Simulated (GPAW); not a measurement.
Runs of GPAW 26.7.0 on NaFeO3. Symmetry: Pm-3m, No. 221, cubic system. Conventional cell: a = 3.830 Å, b = 3.830 Å, c = 3.830 Å, α = 90.00°, β = 90.00°, γ = 90.00°. Fe (site symmetry m-3m) has 6 O at 1.92 Å as nearest neighbours. Na (site symmetry m-3m) is surrounded by 12 O at 2.71 Å. Around O (site symmetry 4/mmm) lie 2 Fe at 1.92 Å. The cell comes from a database or a generator and needn't be the stable form of this composition.

| cell | target pressure | gap on the mesh (eV) | pressure (GPa) | moment (μB) |
| --- | --- | --- | --- | --- |
| relaxed to 20 GPa | 20 GPa | none | 19.8 | 3.71 |
| relaxed to 30 GPa | 30 GPa | none | 30.0 | 3.62 |
| relaxed to 5 GPa | 5 GPa | none | 5.1 | (a) |
| relaxed to 10 GPa | 10 GPa | none | 9.9 | (b) |
| relaxed | - | none | -0.1 | 3.80 |
| relaxed to 2 GPa | 2 GPa | none | 1.8 | 3.78 |

Alike in all rows: task relaxation of cell and atoms; level PBEsol; potentials or basis PAW data sets generated in the run's folder for this functional, pw; spin collinear, ferromagnetic start; k mesh 5 × 5 × 5; cutoff (eV) 800; smearing fermi-dirac 0.05 eV.

**Question.** Fill in the values left out.

**Answer.** (a) 3.74; (b) 3.72.

Caveats: each step starts from the last one's moments, so a moment once lost doesn't come back; the real-space grid changes only in steps as the cell moves; a cell with one magnetic atom can't hold antiferromagnetic order, which such compounds often take; semilocal functionals often make such compounds metallic where correlation or magnetic order opens a gap, which also shifts bond lengths.

A gap of «none» marks a metal or a gap under the smearing width.

Run times: 6 timed runs behind this (PBEsol cell relaxation; inputs of 5 atoms) needed 2.8 to 3.6 min of wall time each (median 3.1 min), on one thread of Arm Neoverse V1. The hosts were shared with other jobs, which can slow a run.
